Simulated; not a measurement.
## MgI2 under changes of volume

One of the cells (34.041 Å³/atom); the others are scaled copies at fixed shape and fractional positions:

```xyz
3
Lattice="4.1400 0.0000 0.0000 -2.0700 3.5853 0.0000 0.0000 0.0000 6.8800" Properties=species:S:1:pos:R:3 pbc="T T T"
I     2.0700    1.1951    5.1600
I     0.0000    2.3902    1.7200
Mg    0.0000    0.0000    0.0000
```

- Program: an electronic-structure code
- Functional: r2SCAN
- Potentials or basis: all-electron LAPW, scalar-relativistic
- Basis error allowed: 0.002 eV/atom
- k mesh: 8 × 8 × 4
- Occupations: fermi-dirac, width 0.05 eV
- Spin: no spin polarisation

```tsv
volume (Å³/atom)	energy over the lowest point (meV/atom)	pressure (GPa)	gap on the mesh (eV)	largest force (eV/Å)
31.998	15.51	2.4	4.16	0.017
32.679	7.04	1.6	4.15	0.119
33.360	1.98	0.8	4.13	0.213
34.041	0.00	0.1	4.12	0.301
34.722	?	?	?	?
35.402	3.97	-1.0	4.07	0.458
36.083	9.43	-1.5	4.04	0.529
```

Q: What does the run at 34.722 Å³/atom give?

A: Energy over the lowest point 0.76 meV/atom; pressure -0.5 GPa; gap on the mesh 4.10 eV; largest force 0.382 eV/Å.

Worked out: A Birch-Murnaghan fit of order 3 (a polynomial in V^(-2/3)) to the other rows has its minimum at 34.18 Å³/atom with B0 = V·E''(V) = 32 GPa and B' = 4.4 at fixed shape and positions, which overstates the stiffness. It gives 0.75 meV/atom at 34.722 Å³/atom, against the run's 0.76, and -dE/dV = -0.5 GPa, against -0.5. A parabola through the other rows of the gap, of slope -1.21 eV per unit of ln V there, gives 4.09 eV, against the run's 4.10.

Energies are extrapolated to zero smearing.

Caveats: spin-orbit coupling is left out, which moves the levels of the heavy elements; the cell's inner coordinates are idealised or old, which leaves forces on the atoms.

A mesh can miss the band edges.

Time and hardware: 7 timed runs behind this (r2SCAN single point; inputs of 3 atoms) took 8.2 to 9 s of wall time each (median 8.8 s), on 2 threads of Arm Neoverse V1. Launch command: `dft run input.yaml --threads 2 --pin off --max-ram 8192MiB --backend cpu --events-out ev --progress --plain --runs-dir out`. The hosts were shared, so the times are rough. The program was a development build.
